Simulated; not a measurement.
# C3H4BF: single points with varied inputs, part 2 of 2

Gaussian basis; the settings change from run to run. Earlier steps stand in the parts before.

**7. rPW86-PBE/cc-pVTZ**

Options: multiplicity 3.

in.yaml

```yaml
crystal:
  periodic: [false, false, false]
  atoms:
    - {symbol: F, position_ang: [1.333005, 0.614379, 2.012918]}
    - {symbol: C, position_ang: [0.546065, 0.179319, 1.051886]}
    - {symbol: C, position_ang: [0.840441, -0.079923, -0.247365]}
    - {symbol: C, position_ang: [-0.483359, -0.604034, -0.738107]}
    - {symbol: B, position_ang: [-0.831579, 0.359458, 0.482250]}
    - {symbol: H, position_ang: [1.706851, 0.216385, -0.836420]}
    - {symbol: H, position_ang: [-0.781120, -0.299117, -1.741544]}
    - {symbol: H, position_ang: [-0.616381, -1.673002, -0.595250]}
    - {symbol: H, position_ang: [-1.625321, 1.240337, 0.594532]}
basis:
  gaussian: {orbitals: cc-pVTZ}
magnetization: {spin_polarized: true, initial_magnetization: 2}
hamiltonian: {xc: {name: rPW86-PBE}}
```

Command:

```bash
> dft run in.yaml --threads 2 --pin off --events-out ev --progress --plain --max-ram 4352MiB
```

The log of the run:

```text
Functional definition: rPW86-PBE
  name "rPW86-PBE"
  cite "Murray, Lee & Langreth, J. Chem. Theory Comput. 5, 2754 (2009) doi:10.1021/ct900365q"
  cite "Perdew, Burke & Ernzerhof, Phys. Rev. Lett. 77, 3865 (1996) doi:10.1103/PhysRevLett.77.3865"
  parent pbe
  exchange = rpw86_x
  correlation = pbe_c
1090 factors; their error is unknown
mean field evaluation 1: about -6564.1253 eV, gradient 5.5e1 eV
mean field evaluation 2: about -6514.6688 eV, gradient 1.1e2 eV
mean field evaluation 4: about -6572.9981 eV, gradient 3.1e1 eV
mean field evaluation 8: about -6578.7515 eV, gradient 1.6e0 eV
mean field evaluation 16: about -6578.7359 eV, gradient 2.1e-2 eV
mean field evaluation 32: about -6578.0793 eV, gradient 6.2e0 eV
mean field -6578.73593671 eV, -241.7640864469 hartree, gradient 3.7e-5 eV, S^2 2.006309; 6 other end points of the search recorded, 0 dependent functions left out
reference -6578.73603566 eV, -241.7640900832 hartree; 19, 17 occupied and 187, 189 virtual orbitals, 1090 factors
Total energy: -6578.73603566 eV, -241.7640900832 hartree
```

It took 15 s on 2 threads of Arm Neoverse V2, shared host; peak memory 0.46 GiB.

⟨S²⟩ 2.006.

**8. RPBE/cc-pVDZ**

Set apart from the defaults: atoms shaken by 0.15 Å, high accuracy.

in.yaml

```yaml
crystal:
  periodic: [false, false, false]
  atoms:
    - {symbol: F, position_ang: [1.498949, 0.786169, 2.216351]}
    - {symbol: C, position_ang: [0.580551, 0.284408, 1.096071]}
    - {symbol: C, position_ang: [0.860125, -0.312711, -0.278326]}
    - {symbol: C, position_ang: [-0.536906, -0.672134, -0.645344]}
    - {symbol: B, position_ang: [-0.722358, 0.111569, 0.211495]}
    - {symbol: H, position_ang: [1.649823, 0.284752, -0.961910]}
    - {symbol: H, position_ang: [-0.688372, -0.379443, -2.090668]}
    - {symbol: H, position_ang: [-0.969703, -1.617756, -0.399287]}
    - {symbol: H, position_ang: [-1.810453, 1.370813, 0.685925]}
basis:
  gaussian: {orbitals: cc-pVDZ}
hamiltonian: {xc: {name: RPBE}}
accuracy: high
output: {forces: true}
```

The command is unchanged.

The log of the run, cut to the lines that bear on the results:

```text
Functional definition: RPBE
  name "RPBE"
  cite "Hammer, Hansen & Nørskov, Phys. Rev. B 59, 7413 (1999) doi:10.1103/PhysRevB.59.7413"
  cite "Perdew, Burke & Ernzerhof, Phys. Rev. Lett. 77, 3865 (1996) doi:10.1103/PhysRevLett.77.3865"
[...]
2110 factors; integrals over basis functions are off by at most 3.1e-9 eV
[...]
mean field -6559.50429539 eV, -241.0573366638 hartree, gradient 2.3e-8 eV, S^2 0.000000; 0 other end points of the search recorded, 0 dependent functions left out
[...]
reference -6559.50429848 eV, -241.0573367775 hartree; 18, 18 occupied and 72, 72 virtual orbitals, 2110 factors
Total energy: -6559.50429848 eV, -241.0573367775 hartree
Atom 0 at     1.498949     0.786169     2.216351 Å, force    -2.808006    -1.072679    -3.800371 eV/Å
Atom 1 at     0.580551     0.284408     1.096071 Å, force     1.694132    -2.681254    -0.669976 eV/Å
Atom 2 at     0.860125    -0.312711    -0.278326 Å, force     3.562157     3.981992     2.439242 eV/Å
Atom 3 at    -0.536906    -0.672134    -0.645344 Å, force     3.062350   -15.834592   -21.967897 eV/Å
Atom 4 at    -0.722358     0.111569     0.211495 Å, force    -6.127096    22.160987    21.236873 eV/Å
Atom 5 at     1.649823     0.284752    -0.961910 Å, force    -1.390347    -1.683310     0.696857 eV/Å
Atom 6 at    -0.688372    -0.379443    -2.090668 Å, force     0.028705    -0.788410     3.988480 eV/Å
Atom 7 at    -0.969703    -1.617756    -0.399287 Å, force     0.138306    -1.904591    -0.593160 eV/Å
Atom 8 at    -1.810453     1.370813     0.685925 Å, force     1.839798    -2.178143    -1.330048 eV/Å
Dipole moment:     0.090858    -0.265039    -0.449992 e Å
```

Run time: 4 s. Hardware: 2 threads of Arm Neoverse V2, shared host.

Largest force 31.299 eV/Å, dipole 2.55 D.

**9. rPW86-PBE/aug-pcseg-2**

Options: multiplicity 3, D4 dispersion.

in.yaml

```yaml
crystal:
  periodic: [false, false, false]
  atoms:
    - {symbol: F, position_ang: [1.333005, 0.614379, 2.012918]}
    - {symbol: C, position_ang: [0.546065, 0.179319, 1.051886]}
    - {symbol: C, position_ang: [0.840441, -0.079923, -0.247365]}
    - {symbol: C, position_ang: [-0.483359, -0.604034, -0.738107]}
    - {symbol: B, position_ang: [-0.831579, 0.359458, 0.482250]}
    - {symbol: H, position_ang: [1.706851, 0.216385, -0.836420]}
    - {symbol: H, position_ang: [-0.781120, -0.299117, -1.741544]}
    - {symbol: H, position_ang: [-0.616381, -1.673002, -0.595250]}
    - {symbol: H, position_ang: [-1.625321, 1.240337, 0.594532]}
basis:
  gaussian: {orbitals: aug-pcseg-2}
magnetization: {spin_polarized: true, initial_magnetization: 2}
hamiltonian: {xc: {name: rPW86-PBE}, dispersion: d4}
output: {forces: true}
```

The command is unchanged.

The log of the run, cut to the lines that bear on the results:

```text
Functional definition: rPW86-PBE
  name "rPW86-PBE"
  cite "Murray, Lee & Langreth, J. Chem. Theory Comput. 5, 2754 (2009) doi:10.1021/ct900365q"
  cite "Perdew, Burke & Ernzerhof, Phys. Rev. Lett. 77, 3865 (1996) doi:10.1103/PhysRevLett.77.3865"
  parent pbe
[...]
1243 factors; their error is unknown
[...]
mean field -6579.17260372 eV, -241.7801336635 hartree, gradient 2.7e-5 eV, S^2 2.006286; 6 other end points of the search recorded, 0 dependent functions left out
[...]
reference -6579.17279342 eV, -241.7801406345 hartree; 19, 17 occupied and 303, 305 virtual orbitals, 1243 factors
Total energy: -6579.34583354 eV, -241.7864997418 hartree
Atom 0 at     1.333005     0.614379     2.012918 Å, force     0.555987     0.207046     0.610123 eV/Å
Atom 1 at     0.546065     0.179319     1.051886 Å, force    -2.331781     1.284145     4.867876 eV/Å
Atom 2 at     0.840441    -0.079923    -0.247365 Å, force     4.326798    -3.079033    -7.103883 eV/Å
Atom 3 at    -0.483359    -0.604034    -0.738107 Å, force     0.577637     1.739271     0.331768 eV/Å
Atom 4 at    -0.831579     0.359458     0.482250 Å, force    -2.436176     0.494849     1.082878 eV/Å
Atom 5 at     1.706851     0.216385    -0.836420 Å, force    -0.207934     0.240178    -0.047356 eV/Å
Atom 6 at    -0.781120    -0.299117    -1.741544 Å, force     0.027831    -0.162826    -0.150961 eV/Å
Atom 7 at    -0.616381    -1.673002    -0.595250 Å, force    -0.220410    -0.539383     0.263956 eV/Å
Atom 8 at    -1.625321     1.240337     0.594532 Å, force    -0.291952    -0.184248     0.145599 eV/Å
Dipole moment:    -0.010279    -0.063205    -0.225581 e Å
```

Run time: 38 s. Hardware: 2 threads of Arm Neoverse V2, shared host; peak memory 0.96 GiB.

Largest force 8.869 eV/Å, dipole 1.13 D, ⟨S²⟩ 2.006.

**10. wB97M-V/6-31++G****

This run has charge -1, multiplicity 2, atoms shaken by 0.08 Å, high accuracy.

in.yaml

```yaml
crystal:
  periodic: [false, false, false]
  atoms:
    - {symbol: F, position_ang: [1.359673, 0.514337, 1.965663]}
    - {symbol: C, position_ang: [0.483095, 0.140459, 0.957915]}
    - {symbol: C, position_ang: [0.849358, -0.099540, -0.295386]}
    - {symbol: C, position_ang: [-0.575477, -0.679033, -0.782881]}
    - {symbol: B, position_ang: [-0.686209, 0.271007, 0.518625]}
    - {symbol: H, position_ang: [1.621645, 0.237400, -0.853617]}
    - {symbol: H, position_ang: [-0.800359, -0.314730, -1.786732]}
    - {symbol: H, position_ang: [-0.621676, -1.561393, -0.586783]}
    - {symbol: H, position_ang: [-1.692436, 1.170121, 0.573028]}
basis:
  gaussian: {orbitals: "6-31++G**"}
total_charge: -1
magnetization: {spin_polarized: true, initial_magnetization: 1}
hamiltonian: {xc: {name: wB97M-V}}
accuracy: high
```

The command is unchanged.

The log of the run, cut to the lines that bear on the results:

```text
Functional definition: wB97M-V
  name "wB97M-V"
  cite "Mardirossian & Head-Gordon, J. Chem. Phys. 144, 214110 (2016) doi:10.1063/1.4952647"
  cite "Becke, J. Chem. Phys. 107, 8554 (1997) doi:10.1063/1.475007"
  cite "Vydrov & Van Voorhis, J. Chem. Phys. 133, 244103 (2010) doi:10.1063/1.3521275"
  # Of w^i u^j: cxij and so on, Table III.
[...]
  gx(w, u) = 1 - cx + cx01*u + cx10*w
  gss(w, u) = css00 + css04*u^4 + css10*w + css20*w^2 + css43*w^4*u^3
  gos(w, u) = cos00 + cos10*w + (cos20 + cos21*u)*w^2 + (cos60 + cos61*u)*w^6
[...]
      + integral(e_c_pw_mod_opposite_spin*gos(b97_w_opposite, b97_u_opposite)) + vv10(b, c)
2524 factors; integrals over basis functions are off by at most 3.3e-9 eV
454 factors; integrals over basis functions are off by at most 1.8e-9 eV
[...]
mean field -6561.58287160 eV, -241.1337229308 hartree, gradient 5.8e-8 eV, S^2 0.753102; 6 other end points of the search recorded, 0 dependent functions left out
reference -6561.58287284 eV, -241.1337229764 hartree; 19, 18 occupied and 100, 101 virtual orbitals, 2524 factors
Total energy: -6561.58287284 eV, -241.1337229764 hartree
```

Wall time 4.3 min (2 threads of Arm Neoverse V2, shared host); peak memory 1.4 GiB.

⟨S²⟩ 0.753.

**11. All runs side by side**

```
                level  charge  multiplicity  geometry  functions  energy (eV)     time
        B97M-V/STO-3G      -1             2   relaxed         29    -6476.573    4.7 s
      wB97/def2-TZVPD       0             1   relaxed        224    -6568.866    6.5 s
       revPBE0/6-31G*       0             1   relaxed         83    -6564.848    0.9 s
      BHLYP/6-31++G**       0             1    scaled        119    -6564.113    0.8 s
 PBE0-DH/x2c-TZVPPall       0             1    scaled        211    -6564.483    4.7 s
    rPW86-PBE/cc-pVTZ       0             3   relaxed        206    -6578.736     15 s
         RPBE/cc-pVDZ       0             1    shaken         90    -6559.504      4 s
rPW86-PBE/aug-pcseg-2       0             3   relaxed        322    -6579.346     38 s
    wB97M-V/6-31++G**      -1             2    shaken        119    -6561.583  4.3 min
```

**12. Results**

The summary covers parts 1 to 2.

| quantity | value |
| --- | --- |
| runs | 9 |
| quickest | BHLYP/6-31++G**, 0.8 s |
| slowest | wB97M-V/6-31++G**, 4.3 min |
| spread of total energies, same state and geometry | 4.0 eV |

**Reading.** Run time spans a factor of 319, from BHLYP/6-31++G** to wB97M-V/6-31++G**. The jobs differ in tasks and options as well as level. At the PBE0-D4/def2-TZVP geometry and in the same state, runs without warnings or point charges leave forces up to 0.61 eV/Å (wB97/def2-TZVPD), against 31.3 eV/Å where the atoms were moved.
